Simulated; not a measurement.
**HfSiO4: Cu on a Hf site**

What does Cu on a Hf site do to the electrons of HfSiO4 (I4_1/amd host)? The defect is relaxed in a supercell and its densities are compared with the perfect crystal's.

Program: an electronic-structure code. Level of theory: DFT PBE, scalar-relativistic, plane waves, PAW. These are calculated values, not measurements.

## (1) The starting structure

Symmetry: I4_1/amd, No. 141, tetragonal system. The conventional cell has a = 6.572 Å, b = 6.572 Å, c = 5.963 Å, α = 90.00°, β = 90.00°, γ = 90.00°. Hf (site symmetry -4m2) is surrounded by 8 O at 2.11 to 2.26 Å. Si (site symmetry -4m2) has 4 O at 1.62 Å in its first shell of neighbours. O (site symmetry m) has 1 Si at 1.62 Å and 2 Hf at 2.11 to 2.26 Å in its first shell of neighbours.

Structure file:

```
CELL_PARAMETERS angstrom
6.57250 0.00000 0.00000
0.00000 6.57250 0.00000
0.00000 0.00000 11.92640
ATOMIC_POSITIONS crystal
Hf 0.00000 0.50000 0.12500
Hf 0.50000 0.00000 0.37500
Hf 0.00000 0.50000 0.62500
Hf 0.50000 0.00000 0.87500
Hf 0.00000 0.00000 0.00000
Hf 0.00000 0.00000 0.50000
Hf 0.50000 0.50000 0.25000
Hf 0.50000 0.50000 0.75000
Si 0.50000 0.00000 0.12500
Si 0.00000 0.50000 0.37500
Si 0.50000 0.00000 0.62500
Si 0.00000 0.50000 0.87500
Si 0.00000 0.00000 0.25000
Si 0.50000 0.50000 0.00000
Si 0.00000 0.00000 0.75000
Si 0.50000 0.50000 0.50000
O 0.00000 0.81550 0.15990
O 0.50000 0.31550 0.40990
O 0.00000 0.81550 0.65990
O 0.50000 0.31550 0.90990
O 0.68450 0.00000 0.03490
O 0.18450 0.50000 0.28490
O 0.68450 0.00000 0.53490
O 0.18450 0.50000 0.78490
O 0.00000 0.18450 0.15990
O 0.00000 0.18450 0.65990
O 0.50000 0.68450 0.40990
O 0.50000 0.68450 0.90990
O 0.31550 0.00000 0.03490
O 0.31550 0.00000 0.53490
O 0.81550 0.50000 0.28490
O 0.81550 0.50000 0.78490
O 0.50000 0.18450 0.21510
O 0.00000 0.68450 0.46510
O 0.50000 0.18450 0.71510
O 0.00000 0.68450 0.96510
O 0.18450 0.00000 0.34010
O 0.68450 0.50000 0.09010
O 0.18450 0.00000 0.84010
O 0.68450 0.50000 0.59010
O 0.00000 0.31550 0.46510
O 0.50000 0.81550 0.21510
O 0.00000 0.31550 0.96510
O 0.50000 0.81550 0.71510
O 0.31550 0.50000 0.09010
O 0.81550 0.00000 0.34010
O 0.31550 0.50000 0.59010
O 0.81550 0.00000 0.84010
```

The runs take a perfect supercell of 48 atoms; the defect goes to fractional position (0.000, 0.500, 0.125).

## (2) The perfect supercell

File input.yaml:

```yaml
crystal:
  lattice:
    - [6.5725, 0.0, 0.0]
    - [0.0, 6.5725, 0.0]
    - [0.0, 0.0, 11.9264]
  atoms:
    - { symbol: Hf, position: [0.0, 0.5, 0.125] }
    - { symbol: Hf, position: [0.5, 0.0, 0.375] }
    - { symbol: Hf, position: [0.0, 0.5, 0.625] }
    - { symbol: Hf, position: [0.5, 0.0, 0.875] }
    - { symbol: Hf, position: [0.0, 0.0, 0.0] }
    - { symbol: Hf, position: [0.0, 0.0, 0.5] }
    - { symbol: Hf, position: [0.5, 0.5, 0.25] }
    - { symbol: Hf, position: [0.5, 0.5, 0.75] }
    - { symbol: Si, position: [0.5, 0.0, 0.125] }
    - { symbol: Si, position: [0.0, 0.5, 0.375] }
    - { symbol: Si, position: [0.5, 0.0, 0.625] }
    - { symbol: Si, position: [0.0, 0.5, 0.875] }
    - { symbol: Si, position: [0.0, 0.0, 0.25] }
    - { symbol: Si, position: [0.5, 0.5, 0.0] }
    - { symbol: Si, position: [0.0, 0.0, 0.75] }
    - { symbol: Si, position: [0.5, 0.5, 0.5] }
    - { symbol: O, position: [0.0, 0.8155, 0.1599] }
    - { symbol: O, position: [0.5, 0.3155, 0.4099] }
    - { symbol: O, position: [0.0, 0.8155, 0.6599] }
    - { symbol: O, position: [0.5, 0.3155, 0.9099] }
    - { symbol: O, position: [0.6845, 0.0, 0.0349] }
    - { symbol: O, position: [0.1845, 0.5, 0.2849] }
    - { symbol: O, position: [0.6845, 0.0, 0.5349] }
    - { symbol: O, position: [0.1845, 0.5, 0.7849] }
    - { symbol: O, position: [0.0, 0.1845, 0.1599] }
    - { symbol: O, position: [0.0, 0.1845, 0.6599] }
    - { symbol: O, position: [0.5, 0.6845, 0.4099] }
    - { symbol: O, position: [0.5, 0.6845, 0.9099] }
    - { symbol: O, position: [0.3155, 0.0, 0.0349] }
    - { symbol: O, position: [0.3155, 0.0, 0.5349] }
    - { symbol: O, position: [0.8155, 0.5, 0.2849] }
    - { symbol: O, position: [0.8155, 0.5, 0.7849] }
    - { symbol: O, position: [0.5, 0.1845, 0.2151] }
    - { symbol: O, position: [0.0, 0.6845, 0.4651] }
    - { symbol: O, position: [0.5, 0.1845, 0.7151] }
    - { symbol: O, position: [0.0, 0.6845, 0.9651] }
    - { symbol: O, position: [0.1845, 0.0, 0.3401] }
    - { symbol: O, position: [0.6845, 0.5, 0.0901] }
    - { symbol: O, position: [0.1845, 0.0, 0.8401] }
    - { symbol: O, position: [0.6845, 0.5, 0.5901] }
    - { symbol: O, position: [0.0, 0.3155, 0.4651] }
    - { symbol: O, position: [0.5, 0.8155, 0.2151] }
    - { symbol: O, position: [0.0, 0.3155, 0.9651] }
    - { symbol: O, position: [0.5, 0.8155, 0.7151] }
    - { symbol: O, position: [0.3155, 0.5, 0.0901] }
    - { symbol: O, position: [0.8155, 0.0, 0.3401] }
    - { symbol: O, position: [0.3155, 0.5, 0.5901] }
    - { symbol: O, position: [0.8155, 0.0, 0.8401] }
basis:
  ecutwfc: 420
  fft_grid_basis: typed
kpoints:
  mp_grid: { grid: [2, 2, 1] }
hamiltonian:
  xc: pbe
  pseudopotentials: { kind: paw }
scf:
  occupations: { method: gaussian, width: 0.05 }
output:
  forces: true
  stress: false
  eigenvalues: true
  bader: false
  write_density: true
  volumetric_format: npy
```

Run with:

```sh
dft run input.yaml --threads 4 --pin off --max-ram 10240MiB --backend cpu --events-out ev --progress --plain --runs-dir out
```

Output (excerpt; [...] marks lines left out):

```text
Warning: RAYON_NUM_THREADS=4 ignored (pool sized by the plan → 4); use --threads N
[...]
Pseudopotentials: kind: paw
Pseudopotential: Hf, paw, valence charge 26, recommended cutoff 420 eV (normal), Hf.paw
Pseudopotential: Si, paw, valence charge 4, recommended cutoff 420 eV (normal), Si.paw
Pseudopotential: O, paw, valence charge 6, recommended cutoff 420 eV (normal), O.paw
Functional definition: PBE
[...]
Crystal: 48 atoms, lattice volume = 515.194 Å³
Basis set: ecut = 420 eV, 10083 PW (Γ), exchange–correlation on 90×90×160 points (8 copies of the dense FFT grid, shifted against one another)
Bands: 264, of which v1, the nominal top of the filled ones, is band 216 counted from 1 (215 counted from 0)
[...]
SCF iter   8: F=-149086.527703 eV  HF=-149086.527703 eV  |F-HF|=8.85e-9  |Δ(HF+E_count)|=   5.57e-8  Δρ=2.61e-6  dr2=4.74e-8  ethr=2.31e-11  ⟨swp⟩=8.7  Hψ=3028  notcnv=0
[...]
SCF converged after 8 iterations
Free energy (F): -149086.527703 eV
[...]
E sigma→0 (E₀):  -149086.527703 eV
Fermi energy:    12.818034 eV
[...]
--- Forces (eV/Å), atoms counted from 1 ---
  atom   1  Hf    -0.00000000    -0.00000000     0.00000000
  atom   2  Hf    -0.00000000    -0.00000000    -0.00000000
  atom   3  Hf    -0.00000000    -0.00000000    -0.00000000
  atom   4  Hf    -0.00000000    -0.00000000    -0.00000000
  atom   5  Hf    -0.00000000    -0.00000000     0.00000000
  atom   6  Hf    -0.00000000    -0.00000000     0.00000000
  atom   7  Hf    -0.00000000    -0.00000000     0.00000000
  atom   8  Hf    -0.00000000    -0.00000000    -0.00000000
[...]
--- Band table (eV) ---
[...]
```

Run time: 5.1 s. Hardware: 4 threads of Intel Xeon 6975P-C (Granite Rapids), shared host; peak memory 2 GiB.

## (3) Relaxing the defect cell

Atoms within 3.2 Å of the site are nudged at random by about 0.03 Å, and the nearest get small starting moments, so that symmetry and spin can break.

File input.yaml:

```yaml
crystal:
  lattice:
    - [6.5725, 0.0, 0.0]
    - [0.0, 6.5725, 0.0]
    - [0.0, 0.0, 11.9264]
  atoms:
    - { symbol: Cu, position: [-0.0003070141, 0.5101403188, 0.123301783], spin: 0.5 }
    - { symbol: Hf, position: [0.5, 0.0, 0.375] }
    - { symbol: Hf, position: [0.0, 0.5, 0.625] }
    - { symbol: Hf, position: [0.5, 0.0, 0.875] }
    - { symbol: Hf, position: [0.0, 0.0, 0.0] }
    - { symbol: Hf, position: [0.0, 0.0, 0.5] }
    - { symbol: Hf, position: [0.5, 0.5, 0.25] }
    - { symbol: Hf, position: [0.5, 0.5, 0.75] }
    - { symbol: Si, position: [0.5, 0.0, 0.125] }
    - { symbol: Si, position: [-0.0042153817, 0.4980639542, 0.3721626786] }
    - { symbol: Si, position: [0.5, 0.0, 0.625] }
    - { symbol: Si, position: [0.0031320533, 0.496002454, 0.8776302218] }
    - { symbol: Si, position: [0.0, 0.0, 0.25] }
    - { symbol: Si, position: [0.5, 0.5, 0.0] }
    - { symbol: Si, position: [0.0, 0.0, 0.75] }
    - { symbol: Si, position: [0.5, 0.5, 0.5] }
    - { symbol: O, position: [0.0034595785, 0.8130874447, 0.1624319383], spin: 0.5 }
    - { symbol: O, position: [0.5, 0.3155, 0.4099] }
    - { symbol: O, position: [0.0, 0.8155, 0.6599] }
    - { symbol: O, position: [0.5, 0.3155, 0.9099] }
    - { symbol: O, position: [0.6845, 0.0, 0.0349] }
    - { symbol: O, position: [0.18502967, 0.4979116818, 0.282211594] }
    - { symbol: O, position: [0.6845, 0.0, 0.5349] }
    - { symbol: O, position: [0.1845, 0.5, 0.7849] }
    - { symbol: O, position: [-0.0021906034, 0.1826989464, 0.1637032163], spin: 0.5 }
    - { symbol: O, position: [0.0, 0.1845, 0.6599] }
    - { symbol: O, position: [0.5, 0.6845, 0.4099] }
    - { symbol: O, position: [0.5, 0.6845, 0.9099] }
    - { symbol: O, position: [0.3155, 0.0, 0.0349] }
    - { symbol: O, position: [0.3155, 0.0, 0.5349] }
    - { symbol: O, position: [0.8070760528, 0.4981073092, 0.2836191817] }
    - { symbol: O, position: [0.8155, 0.5, 0.7849] }
    - { symbol: O, position: [0.5, 0.1845, 0.2151] }
    - { symbol: O, position: [0.0, 0.6845, 0.4651] }
    - { symbol: O, position: [0.5, 0.1845, 0.7151] }
    - { symbol: O, position: [0.0069308488, 0.68660841, 0.9629437121] }
    - { symbol: O, position: [0.1845, 0.0, 0.3401] }
    - { symbol: O, position: [0.6794775709, 0.496037836, 0.0924678558], spin: 0.5 }
    - { symbol: O, position: [0.1845, 0.0, 0.8401] }
    - { symbol: O, position: [0.6845, 0.5, 0.5901] }
    - { symbol: O, position: [0.0, 0.3155, 0.4651] }
    - { symbol: O, position: [0.5, 0.8155, 0.2151] }
    - { symbol: O, position: [-0.0021136409, 0.3148509113, 0.9639018916] }
    - { symbol: O, position: [0.5, 0.8155, 0.7151] }
    - { symbol: O, position: [0.3179400104, 0.5073639246, 0.0859893578], spin: 0.5 }
    - { symbol: O, position: [0.8155, 0.0, 0.3401] }
    - { symbol: O, position: [0.3155, 0.5, 0.5901] }
    - { symbol: O, position: [0.8155, 0.0, 0.8401] }
magnetization:
  spin_polarized: true
basis:
  ecutwfc: 420
  fft_grid_basis: typed
kpoints:
  mp_grid: { grid: [2, 2, 1] }
hamiltonian:
  xc: pbe
  pseudopotentials: { kind: paw }
scf:
  occupations: { method: gaussian, width: 0.05 }
output:
  forces: true
  stress: false
  eigenvalues: false
  bader: false
  write_density: false
  volumetric_format: npy
  populations: true
relax:
  adjacent_minimum: "off"
  max_steps: 30
  f_tol: 0.05
```

Run with:

```sh
dft run input.yaml --threads 4 --pin off --max-ram 10240MiB --backend cpu --events-out ev --progress --plain --runs-dir out
```

Output:

```text
settings of this run that can trade accuracy for cost: output.eigenvalues: false. Do not mix this run's numbers with those of runs without the same settings; the input reference describes each key
Warning: RAYON_NUM_THREADS=4 ignored (pool sized by the plan → 4); use --threads N
Engine: dft, x86_64-unknown-linux-gnu
Pseudopotentials: kind: paw
Pseudopotential: Cu, paw, valence charge 19, recommended cutoff 420 eV (normal), Cu.paw
Pseudopotential: Hf, paw, valence charge 26, recommended cutoff 420 eV (normal), Hf.paw
Pseudopotential: Si, paw, valence charge 4, recommended cutoff 420 eV (normal), Si.paw
Pseudopotential: O, paw, valence charge 6, recommended cutoff 420 eV (normal), O.paw
Functional definition: PBE
  parameter kappa = 0.804
  parameter beta = 0.06672455060314922
  exchange = pbe_x(kappa = kappa, mu = beta*pi^2/3)
  correlation = pbe_c(beta = beta)
Crystal: 48 atoms, lattice volume = 515.194 Å³
Basis set: ecut = 420 eV, 10083 PW (Γ), exchange–correlation on 90×90×160 points (8 copies of the dense FFT grid, shifted against one another)
Bands: 262, of which v1, the nominal top of the filled ones, is band 213 counted from 1 (212 counted from 0)
Symmetry: 1 space group operations
Space group: P1 (ITA 1), of the structure as read, at distance tolerance 8.0e-5 Å
Magnetic group: BNS 1.1 (UNI 1), of the structure as read, at distance tolerance 8.0e-5 Å
k-points: 4
Non-local potential: Cu, projectors of the file, l = 0: 3, l = 1: 2, l = 2: 3, l = 3: 1
Non-local potential: Hf, projectors of the file, l = 0: 3, l = 1: 2, l = 2: 2, l = 3: 3
Non-local potential: Si, projectors of the file, l = 0: 2, l = 1: 2, l = 2: 2
Non-local potential: O, projectors of the file, l = 0: 2, l = 1: 2, l = 2: 1
PAW form: soft (Blöchl's): semilocal exchange-correlation on the pseudo side does not see the compensation charge
PAW one-centre angular grid: Cu, 590 points (default); XC on 64 Gauss nodes
PAW one-centre angular grid: Hf, 590 points (default); XC on 64 Gauss nodes
PAW one-centre angular grid: Si, 110 points (default); XC on 64 Gauss nodes
PAW one-centre angular grid: O, 110 points (default); XC on 64 Gauss nodes
Initial density: superposition of atomic densities (chi_scale 0.1, normalization cell, long waves kept (reshape's long-wave potential 0.94 eV rms))
Starting moments: Σ|m| = 2.5 μB on 5 of 48 sites
Initial wavefunctions: pseudopotential atomic-orbital guess
Functional: x = pbe(κ = 0.804, μ = 0.2195149727645171), c = pbe(β = 0.06672455060314922)
SCF iter   1: F=—  HF=-140020.780685 eV  |F-HF|=—  |Δ(HF+E_count)|=         —  Δρ=1.89e-1 (↑1.89e-1 ↓1.77e-1)  dr2=1.16e3  dr2_m=4.11e-1  M=0.801 μB ∫|m|=1.921 μB  β_m=0.30  ethr=3.10e-3  ⟨swp⟩=6.0  Hψ=7339  notcnv=0  defer=88
Mixer restart at iter 1: flushing history
preconditioner: auto → Kerker (q_TF=auto, 2.642 Å⁻¹)  [metal: Δε(μ)=0.045 eV  Ē_g=15.384 eV  σ=0.050 eV  W_gap=0.45  n_scr=150 (ndim 8)  ℏωp=31.1 eV  f_vac=0.000  D(μ)=13.93/eV (n_scr^D=108)]
spin=Collinear: Kerker preconditioning applied to the charge; magnetization (m = ρ↑ − ρ↓) channel mixes plain (no charge-response kernel on spin).
SCF iter   2: F=—  HF=-140037.119474 eV  |F-HF|=—  |Δ(HF+E_count)|=    1.63e1  Δρ=9.71e-2 (↑9.71e-2 ↓9.55e-2)  dr2=1.47e2  dr2_m=4.10e-1  M=2.492 μB ∫|m|=2.596 μB  β_m=0.26  ethr=3.10e-3  ⟨swp⟩=3.0  Hψ=5545  notcnv=0  defer=340
preconditioner: auto → Resta (q_TF=auto, 2.642 Å⁻¹)  ε∞=5.0  [insulator: Δε(μ)=0.117 eV  Ē_g=15.472 eV  σ=0.050 eV  W_gap=0.90  n_scr=150 (ndim 8)  ℏωp=31.1 eV  f_vac=0.000  D(μ)=2.55/eV (n_scr^D=2)  ε∞_Penn≈5.0]
spin=Collinear: Resta preconditioning applied to the charge; magnetization (m = ρ↑ − ρ↓) channel mixes plain (no charge-response kernel on spin).
SCF iter   3: F=—  HF=-139991.963738 eV  |F-HF|=—  |Δ(HF+E_count)|=    4.52e1  Δρ=6.46e-2 (↑6.46e-2 ↓6.30e-2)  dr2=7.10e1  dr2_m=2.64e-1  M=2.673 μB ∫|m|=2.757 μB  β_m=0.54  ethr=3.10e-3  ⟨swp⟩=3.0  Hψ=5603  notcnv=0  defer=343
[... 123 lines left out ...]
    - { symbol: O, position: [-0.00014579380318070263, 0.8128148267922041, 0.6620170606071487] }
    - { symbol: O, position: [0.4997385323040409, 0.3171195568271516, 0.9100360061164876] }
    - { symbol: O, position: [0.68405873640264, 0.000503484607286102, 0.03468620978560961] }
    - { symbol: O, position: [0.19671993718608094, 0.4981814673573471, 0.2959116029729716] }
    - { symbol: O, position: [0.685640025236076, -0.0006853608618240103, 0.5352738321150636] }
    - { symbol: O, position: [0.18595261138703587, 0.49707974338112554, 0.7836343822201051] }
    - { symbol: O, position: [0.0001991902270247786, 0.17592087044536445, 0.15866145163010295] }
    - { symbol: O, position: [-0.00010490522155212207, 0.18444384113978016, 0.6597105191791041] }
    - { symbol: O, position: [0.5000541665068473, 0.6864166177528708, 0.41128547498725404] }
    - { symbol: O, position: [0.5001227448315183, 0.6866764963556655, 0.9088439813791265] }
    - { symbol: O, position: [0.3156884214811641, 9.594946820558331e-5, 0.03467240433141998] }
    - { symbol: O, position: [0.31415540469391123, -0.0006789684162313824, 0.5352364689690114] }
    - { symbol: O, position: [0.8029039583904358, 0.4979925778035169, 0.2959890697366522] }
    - { symbol: O, position: [0.8136514082796301, 0.49691444182274214, 0.7836200529774836] }
    - { symbol: O, position: [0.4996162810779023, 0.18527060223114886, 0.21630462963075983] }
    - { symbol: O, position: [-0.0002441606997702719, 0.6817740915065583, 0.4672975930345037] }
    - { symbol: O, position: [0.4998063674895969, 0.1862631526664085, 0.7150865452509214] }
    - { symbol: O, position: [-0.0003531961680953907, 0.6943826788565876, 0.9566628565150899] }
    - { symbol: O, position: [0.18455917960177992, -0.007894696139120416, 0.3405485483755366] }
    - { symbol: O, position: [0.6852180979654782, 0.5036560134551269, 0.0925477200382545] }
    - { symbol: O, position: [0.18547849492037344, 0.0057593688364701665, 0.8409395784597536] }
    - { symbol: O, position: [0.685140427873269, 0.49979084001845275, 0.5900801369810091] }
    - { symbol: O, position: [5.5667762573996314e-5, 0.3108547033148582, 0.466232222139576] }
    - { symbol: O, position: [0.5000586253108685, 0.8162908977438808, 0.21629449471866166] }
    - { symbol: O, position: [-0.00017829871332898184, 0.32081057519187, 0.9658759910362215] }
    - { symbol: O, position: [0.49981339835902777, 0.8150859149182699, 0.7154988975115468] }
    - { symbol: O, position: [0.3148675370957, 0.5040837012729656, 0.0924682012224193] }
    - { symbol: O, position: [0.8152417927350832, -0.007252722143429697, 0.340532794200585] }
    - { symbol: O, position: [0.3145960872569652, 0.49990051804145735, 0.5900019440418744] }
    - { symbol: O, position: [0.8141767142985856, 0.0057923282157207046, 0.8409242780395745] }
--- Löwdin populations: 48 sites ---
  site symbol       q [e]    m [muB]
     0     Cu     17.6025     0.4805
     1     Hf     24.4830    -0.0040
     2     Hf     24.4890    -0.0022
     3     Hf     24.4838    -0.0011
     4     Hf     24.4905    -0.0024
     5     Hf     24.4821    -0.0028
     6     Hf     24.4934    -0.0090
     7     Hf     24.4816     0.0008
     8     Si      2.3230    -0.0006
     9     Si      2.3349    -0.0140
    10     Si      2.3326    -0.0009
    11     Si      2.3369    -0.0071
    12     Si      2.3389    -0.0038
    13     Si      2.3478     0.0003
    14     Si      2.3375    -0.0006
    15     Si      2.3239    -0.0031
    16      O      6.7367     0.1046
    17      O      6.6970     0.0510
    18      O      6.7226     0.0007
    19      O      6.7158     0.0048
    20      O      6.7072     0.0071
    21      O      6.6822     0.1869
    22      O      6.7155     0.0099
    23      O      6.7115     0.0176
    24      O      6.7216     0.0769
    25      O      6.7189     0.0023
    26      O      6.6948     0.0476
    27      O      6.7156     0.0031
    28      O      6.7072     0.0071
    29      O      6.7155     0.0099
    30      O      6.6818     0.1877
    31      O      6.7115     0.0176
    32      O      6.7071     0.0020
    33      O      6.7011     0.0261
    34      O      6.7171     0.0033
    35      O      6.7034     0.2576
    36      O      6.7066     0.0106
    37      O      6.7260     0.0169
    38      O      6.7176     0.0166
    39      O      6.7109     0.0136
    40      O      6.7041     0.0271
    41      O      6.7080     0.0013
    42      O      6.7116     0.1201
    43      O      6.7190     0.0023
    44      O      6.7261     0.0166
    45      O      6.7065     0.0107
    46      O      6.7108     0.0137
    47      O      6.7176     0.0167
  spilling = 0.006045 (of n_electrons = 425.000000)
settings of this run that can trade accuracy for cost: output.eigenvalues: false. Do not mix this run's numbers with those of runs without the same settings; the input reference describes each key
```

It took 2.1 min on 4 threads of Intel Xeon 6975P-C (Granite Rapids), shared host; peak memory 2.9 GiB.

```csv
step,energy from step 1 (eV),largest force component (eV/Å)
1,0.000,1.838
2,-0.256,1.078
3,-0.417,0.520
4,-0.469,0.436
5,-0.524,0.409
6,-0.541,1.048
7,-0.595,0.176
8,-0.598,0.047
```

(Continued in part 2 of 4.)
